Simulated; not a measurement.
# MnSe (Fm-3m): the volume at zero pressure, part 3 of 3

Where does the pressure of MnSe (Fm-3m) vanish?

DFT PBE+U (U_eff = 3.9 eV on Mn 3d), scalar-relativistic, plane waves, PAW.

**5. Volume adjusted, run 4**

The COD entry's cell or inner coordinates are ideal or old and differ from later refinements, so a difference from it is no clean test against experiment.

input.yaml

```yaml
crystal:
  lattice:
    - [0.0, 2.7832553173, 2.7832553173]
    - [2.7832553173, 0.0, 2.7832553173]
    - [2.7832553173, 2.7832553173, 0.0]
  atoms:
    - { symbol: Mn, position: [0.0, 0.0, 0.0], spin: 5.04 }
    - { symbol: Se, position: [0.5, 0.5, 0.5] }
basis:
  ecutwfc: 300
  ecutrho_ratio: 4
kpoints:
  mp_grid: { grid: [6, 6, 6] }
hamiltonian:
  xc: pbe
  hubbard:
    sites:
      - { species: Mn, l: d, u_eff: 3.9, starting_ns: start.occupation_matrices }
    ns_hold: { iters: 6 }
scf:
  occupations: { method: gaussian, width: 0.05 }
  lower_state_search: "off"
output:
  forces: true
  stress: true
  eigenvalues: true
  populations: true
  hubbard: { sites: [{ species: Mn, l: d }] }
magnetization:
  spin_polarized: true
```

start.occupation_matrices holds the open shells' occupation matrices from the neighbouring geometry.

Started as:

```bash
> dft run input.yaml --threads 1 --pin off --max-ram 2560MiB --backend cpu --events-out ev --progress --plain --runs-dir out
```

The program printed:

```text
Warning: basis.ecutwfc = 300 eV is below the records' recommended 420 eV, and the density's cutoff is lower with it unless basis.ecutrho_ratio is high enough to keep the records' density cutoff: compare with a run at a higher cutoff
Warning: basis.ecutrho_ratio = 4 (ecutrho = 1200 eV) is below the records' recommended 1680 eV
Warning: RAYON_NUM_THREADS=1 ignored (pool sized by the plan → 1); use --threads N
Mn: projections on atomic orbitals take those of the free atom [Ne] 3s2 3p6 3d5 4s2, of charge +0.00 (hamiltonian.pseudopotentials.projection_atoms); the dataset's partial waves leave at most 9.0e-7 of an orbital's norm unspanned inside its sphere
Se: projections on atomic orbitals take those of the free atom [Ar] 3d10 4s2 4p4, of charge +0.00 (hamiltonian.pseudopotentials.projection_atoms); the dataset's partial waves leave at most 2.3e-6 of an orbital's norm unspanned inside its sphere
hamiltonian.hubbard.sites[].starting_ns: atoms 0 take their starting occupation matrices from start.occupation_matrices, whose run converged (SHA-256 )
Engine: dft, x86_64-unknown-linux-gnu
Pseudopotentials: kind: paw
Pseudopotential: Mn, paw, valence charge 15, recommended cutoff 420 eV (normal), Mn.paw
Pseudopotential: Se, paw, valence charge 16, recommended cutoff 420 eV (normal), Se.paw
Functional definition: PBE
  parameter kappa = 0.804
  parameter beta = 0.06672455060314922
  exchange = pbe_x(kappa = kappa, mu = beta*pi^2/3)
  correlation = pbe_c(beta = beta)
Crystal: 2 atoms, lattice volume = 43.121 Å³
Basis set: ecut = 300 eV, 531 PW (Γ), exchange–correlation on 48×48×48 points (8 copies of the dense FFT grid, shifted against one another)
Bands: 23, of which v1, the nominal top of the filled ones, is band 16 counted from 1 (15 counted from 0)
Symmetry: 48 space group operations
Space group: Fm-3m (ITA 225), of the structure as read, at distance tolerance 3.5e-5 Å
Magnetic group: BNS 225.116 (UNI 1618), of the structure as read, at distance tolerance 3.5e-5 Å
k-points: 16 of 216
Non-local potential: Mn, projectors of the file, l = 0: 3, l = 1: 2, l = 2: 3, l = 3: 1
Non-local potential: Se, projectors of the file, l = 0: 2, l = 1: 2, l = 2: 3, l = 3: 1
PAW form: soft (Blöchl's): semilocal exchange-correlation on the pseudo side does not see the compensation charge
PAW one-centre angular grid: Mn, 590 points (default); XC on 64 Gauss nodes
PAW one-centre angular grid: Se, 590 points (default); XC on 64 Gauss nodes
Initial density: superposition of atomic densities (chi_scale 0.1, normalization cell, long waves kept (reshape's long-wave potential 0.00 eV rms))
Starting moments: Σ|m| = 5.04 μB on 1 of 2 sites
Initial wavefunctions: pseudopotential atomic-orbital guess
Functional: x = pbe(κ = 0.804, μ = 0.2195149727645171), c = pbe(β = 0.06672455060314922)
SCF iter   1: F=—  HF=-9369.108564 eV  |F-HF|=—  |Δ(HF+E_count)|=         —  Δρ=1.23e-1 (↑5.04e-2 ↓1.23e-1)  dr2=1.36e1  dr2_m=6.21e-1  M=4.284 μB ∫|m|=4.288 μB  β_m=0.30  ethr=3.10e-3  ⟨swp⟩=4.4  Hψ=2799  notcnv=0
preconditioner: auto → Kerker (q_TF=auto, 2.582 Å⁻¹)  [metal: Δε(μ)=0.044 eV  Ē_g=11.104 eV  σ=0.050 eV  W_gap=0.40  n_scr=14 (ndim 8)  ℏωp=20.4 eV  f_vac=0.000  D(μ)=2.66/eV (n_scr^D=26)]
spin=Collinear: Kerker preconditioning applied to the charge; magnetization (m = ρ↑ − ρ↓) channel mixes plain (no charge-response kernel on spin).
SCF iter   2: F=—  HF=-9367.638377 eV  |F-HF|=—  |Δ(HF+E_count)|=    1.47e0  Δρ=2.19e-2 (↑2.19e-2 ↓2.00e-2)  dr2=5.53e-1  dr2_m=5.39e-2  M=5.000 μB ∫|m|=5.005 μB  β_m=1.00  ethr=3.10e-3  ⟨swp⟩=2.8  Hψ=1723  notcnv=0  defer=50
preconditioner: auto → none  [insulator: Δε(μ)=0.236 eV  Ē_g=10.984 eV  σ=0.050 eV  W_gap=1.00  n_scr=14 (ndim 8)  ℏωp=20.4 eV  f_vac=0.000  D(μ)=0.00/eV (n_scr^D=0)  ε∞_Penn≈4.4]
SCF iter   3: F=—  HF=-9367.724024 eV  |F-HF|=—  |Δ(HF+E_count)|=   8.56e-2  Δρ=1.22e-2 (↑1.22e-2 ↓8.52e-3)  dr2=1.53e-1  dr2_m=5.09e-3  M=5.000 μB ∫|m|=5.005 μB  β_m=1.00  ethr=1.78e-3  ⟨swp⟩=2.1  Hψ=1110  notcnv=0  defer=52
SCF iter   4: F=—  HF=-9367.695648 eV  |F-HF|=—  |Δ(HF+E_count)|=   2.84e-2  Δρ=3.68e-3 (↑2.93e-3 ↓3.68e-3)  dr2=1.17e-2  dr2_m=8.93e-4  M=5.000 μB ∫|m|=5.003 μB  β_m=0.30  ethr=4.93e-4  ⟨swp⟩=2.5  Hψ=1291  notcnv=0  defer=52
Mixer restart at iter 4: flushing history
spin-set hold released at iteration 4 (site moments contracting): the magnetisation degrees of freedom join the quasi-Newton model from the next iteration; the mixer history was flushed
SCF iter   5: F=—  HF=-9367.709293 eV  |F-HF|=—  |Δ(HF+E_count)|=   1.36e-2  Δρ=1.63e-3 (↑1.23e-3 ↓1.63e-3)  dr2=7.74e-4  dr2_m=4.34e-4  M=5.000 μB ∫|m|=5.003 μB  β_m=0.57  ethr=3.78e-5  ⟨swp⟩=2.4  Hψ=1197  notcnv=0  defer=52
SCF iter   6: F=—  HF=-9367.727904 eV  |F-HF|=—  |Δ(HF+E_count)|=   1.86e-2  Δρ=3.11e-3 (↑3.11e-3 ↓1.81e-3)  dr2=8.72e-3  dr2_m=3.92e-4  M=5.000 μB ∫|m|=5.003 μB  β_m=0.47  ethr=2.50e-6  ⟨swp⟩=2.0  Hψ=1362  notcnv=0  defer=52
SCF iter   7: F=—  HF=-9367.725595 eV  |F-HF|=—  |Δ(HF+E_count)|=   2.31e-3  Δρ=2.60e-4 (↑2.60e-4 ↓1.66e-4)  dr2=7.62e-6  dr2_m=1.65e-5  M=5.000 μB ∫|m|=5.003 μB  β_m=0.47  ethr=2.50e-6  ⟨swp⟩=2.0  Hψ=1396  notcnv=0  defer=52
Mixer restart at iter 7: flushing history
SCF iter   8: F=—  HF=-9367.725662 eV  |F-HF|=—  |Δ(HF+E_count)|=         —  Δρ=1.55e-4 (↑1.55e-4 ↓1.13e-4)  dr2=5.90e-6  dr2_m=5.81e-6  M=5.000 μB ∫|m|=5.003 μB  β_m=0.47  ethr=2.46e-8  ⟨swp⟩=2.1  Hψ=1183  notcnv=0  defer=52
SCF iter   9: F=—  HF=-9367.725685 eV  |F-HF|=—  |Δ(HF+E_count)|=   2.34e-5  Δρ=7.10e-5 (↑7.10e-5 ↓6.93e-5)  dr2=3.60e-7  dr2_m=1.82e-6  M=5.000 μB ∫|m|=5.003 μB  β_m=0.70  ethr=1.90e-8  ⟨swp⟩=2.3  Hψ=1007  notcnv=0  defer=52
SCF iter  10: F=—  HF=-9367.725699 eV  |F-HF|=—  |Δ(HF+E_count)|=   1.33e-5  Δρ=5.69e-5 (↑5.69e-5 ↓5.60e-5)  dr2=4.28e-6  dr2_m=2.45e-7  M=5.000 μB ∫|m|=5.003 μB  β_m=0.57  ethr=3.23e-10  ⟨swp⟩=8.8  Hψ=3573  notcnv=0
iter 11 did not close the SCF: its close was put off for a magnetic moment that had not settled (scf_convergence_deferred on its scf_iter line)
SCF iter  11: F=-9367.725698 eV  HF=-9367.725698 eV  |F-HF|=2.39e-8  |Δ(HF+E_count)|=   8.94e-7  Δρ=1.88e-5 (↑1.88e-5 ↓1.15e-5)  dr2=2.56e-8  dr2_m=8.63e-8  M=5.000 μB ∫|m|=5.003 μB  β_m=0.75  ethr=3.23e-10  ⟨swp⟩=3.3  Hψ=3082  notcnv=0
SCF iter  12: F=-9367.725698 eV  HF=-9367.725698 eV  |F-HF|=7.04e-10  |Δ(HF+E_count)|=   5.45e-8  Δρ=2.07e-6 (↑2.07e-6 ↓1.96e-6)  dr2=3.37e-10  dr2_m=1.45e-9  M=5.000 μB ∫|m|=5.003 μB  ethr=8.25e-11  ⟨swp⟩=2.2  Hψ=2080  notcnv=0
SCF 1 converged in 12 iterations: F = -9367.725698 eV  dr2 = 3.37e-10
SCF converged after 12 iterations
Magnetization: 5.0000 μB (18.0000 up, 13.0000 down)
Absolute magnetization: 5.0001 μB (∫|ρ↑−ρ↓|, with the PAW one-centre terms)
Spin contamination: 0.0146 ħ² per cell (⟨S²⟩ above its minimum at these occupations)
Per-site moments (μB) at R_I (Å): [(4.6108895686479565, 1.1480928183862502), (0.07048981656346538, 1.1480928183862502)]
Free energy (F): -9367.725698 eV
Harris-Foulkes:  -9367.725698 eV  (|F-HF|=7.04e-10)
Internal energy: -9367.725696 eV  (E = F + TS)
E sigma→0 (E₀):  -9367.725697 eV
Entropy (-TS):   -0.000002 eV (-0.001 meV/atom)
Fermi energy:    9.997778 eV
--- Per-component energies (eV) ---
  E_band       = -689.493380
  E_kinetic    = 415.574699
  E_local      = -4538.946329  (includes V_loc(G=0)·N_el)
  E_nonlocal   = -338.815369
  E_hartree    = 2059.519660
  E_xc         = -214.459231
  E_vxc        = -239.042049  (∫ρ·V_xc dr)
  E_hubbard    = 0.480490  (on-site DFT+U / exact-exchange correction)
  E_vhub       = -9.245970  (the Hubbard potential's part of the band-sum identity)
  E_paw        = -3222.132179  (= ΣΔE_a)
  E_vpaw       = -98.057672  (= ΣTr[D̂ρ^β])
  E_aug_tail   = 0.000738  (compensation charges beyond the density's cutoff)
  E_ewald      = -3528.948176
  E_smearing   = -0.000002  (= −TS)
  E_closure    = -0.000000  (closes the sum)
  Σ components = -9367.725698   (vs F -9367.725698, Δ=0.00e0)
--- Specified on-site occupations, and those of the state reported ---
  electrons in the specified blocks: 5.2464 specified, 5.2343 found
  site 0 (l=d) ↓: largest change of an orbital's occupation 0.0048; electrons 0.2638 specified, 0.2501 found; spectral distance 0.0072
  site 0 (l=d) ↑: largest change of an orbital's occupation 0.0005; electrons 4.9826 specified, 4.9842 found; spectral distance 0.0008
--- Forces (eV/Å), atoms counted from 1 ---
  atom   1  Mn    -0.00000000     0.00000000     0.00000000
  atom   2  Se    -0.00000000     0.00000000    -0.00000000
  max |Σ_I F_I| component: 4.08e-30 eV/Å
--- Stress (GPa, compression-positive) ---
       -0.025514      -0.000000       0.000000
       -0.000000      -0.025514       0.000000
        0.000000      -0.000000      -0.025514
  P = ⅓ Tr σ = -0.0255 GPa (-0.255 kbar)
--- Band table (eV; the first three rows and the last of 32) ---
  k-point 0 ↑: bands = ["-72.7082", "-41.4283", "-41.4283", "-41.4283", "-37.3600", "-37.3600", "-37.3554", "-37.3554", "-37.3554", "-3.7843", "4.2055", "4.2055", "4.2055", "4.2927", "4.2927", "8.8994", "8.8994", "8.8994", "10.7244", "18.2028", "18.2028", "18.2028", "19.6043"]
  k-point 1 ↑: bands = ["-72.7082", "-41.4276", "-41.4276", "-41.4259", "-37.3594", "-37.3594", "-37.3547", "-37.3547", "-37.3539", "-3.5635", "4.1159", "4.1268", "4.1268", "4.2984", "4.2984", "7.2053", "9.1311", "9.1311", "12.3602", "16.6895", "17.4446", "17.4446", "19.2628"]
  k-point 2 ↑: bands = ["-72.7082", "-41.4280", "-41.4269", "-41.4269", "-37.3592", "-37.3592", "-37.3540", "-37.3538", "-37.3538", "-3.0442", "3.6260", "3.8633", "3.8633", "4.4428", "4.4428", "5.7717", "9.6085", "9.6085", "12.8925", "15.6796", "15.6796", "16.7792", "19.6640"]
  k-point 15 ↓: bands = ["-67.7148", "-37.3439", "-37.3433", "-37.3392", "-37.3389", "-37.3376", "-36.5273", "-36.5263", "-36.5253", "-2.3748", "5.6439", "6.6736", "6.8359", "12.0072", "12.0127", "12.5273", "12.8224", "12.9664", "14.0294", "17.0128", "18.4270", "18.8426", "22.5543"]
Occupation matrices written to <dir>
--- Löwdin populations: 2 sites ---
  site symbol       q [e]    m [muB]
     0     Mn     13.8325     4.8190
     1     Se     17.0299     0.1355
  spilling = 0.004438 (of n_electrons = 31.000000)
--- Occupation matrices: 1 shell (run DFT+U table (all-electron-ortho-atomic); ε = 4.48e-4) ---
  Mn0 d_3D: site group Oh (m-3m)
  Mn0 d_3D up     Tr n = 4.9842  λ = 0.994 0.994 0.999 0.999 0.999  [2× z2 0.50 (Eg 1.00) Eg(1.00) | 3× xz 0.33 (T2g 1.00) T2g(1.00)]
  Mn0 d_3D dn     Tr n = 0.2501  λ = 0.020 0.020 0.020 0.095 0.095  [3× xz 0.33 (T2g 1.00) T2g(1.00) | 2× z2 0.50 (Eg 1.00) Eg(1.00)]
  specified occupation → Mn0 d_3D up: matrix, ‖Δ‖_F = 0.0008, Tr Δ = -0.0017, displaced = 0.0008, d_λ = 0.0008; orbital distance = 0.0000
  specified occupation → Mn0 d_3D dn: matrix, ‖Δ‖_F = 0.0072, Tr Δ = +0.0137, displaced = 0.0069, d_λ = 0.0072; orbital distance = 0.0000
  Tr n, λ and their labels are of the run-group-symmetrised matrices; stabiliser: 48 of 96 elements of G0×{1,Θ} (closed), max defect 2.3e-15 at τ = 9.5e-5
```

Run time: 2 s. Hardware: 1 thread of Intel Xeon 6975P-C (Granite Rapids), shared host; peak memory 0.37 GiB.

Result: volume 21.561 Å³/atom, pressure -0.03 GPa, mesh gap 0.24 eV, moments in the atoms' spheres Mn 4.61; Se 0.07 μB.

**6. The runs together**

```csv
run,functional,volume (Å³/atom),pressure (GPa),energy from the first of its functional (meV/atom),k mesh
1,PBE,20.124,5.24,0.0,5×5×5
2,PBE,20.124,5.09,-11.6,6×6×6
3,PBE,20.807,2.43,-24.9,6×6×6
4,PBE,21.561,-0.03,-31.6,6×6×6
```

**7. What came out**

This closing draws on all 3 parts. Changes of volume or cell count from the first structure of part 1.

```
              quantity                                                                      value
                volume                                                             21.561 Å³/atom
              pressure                                                                  -0.03 GPa
     conventional cell  a = 5.567 Å, b = 5.567 Å, c = 5.567 Å, α = 90.00°, β = 90.00°, γ = 90.00°
       gap on the mesh                                                                    0.24 eV
moments in the spheres                                                        Mn 4.61; Se 0.07 μB
```

**Reading.** The volume went from 20.12 to 21.56 Å³/atom (+7.1 %), where 0.03 GPa is left. Only the order of the starting moments is followed; others weren't tried in this session. Open d and f shells can converge to several self-consistent states; these numbers belong to the ones reached here.

These runs use a low cutoff (300 eV) and a coarse mesh on purpose, to show what cheap settings give: their numbers aren't properties of the material.
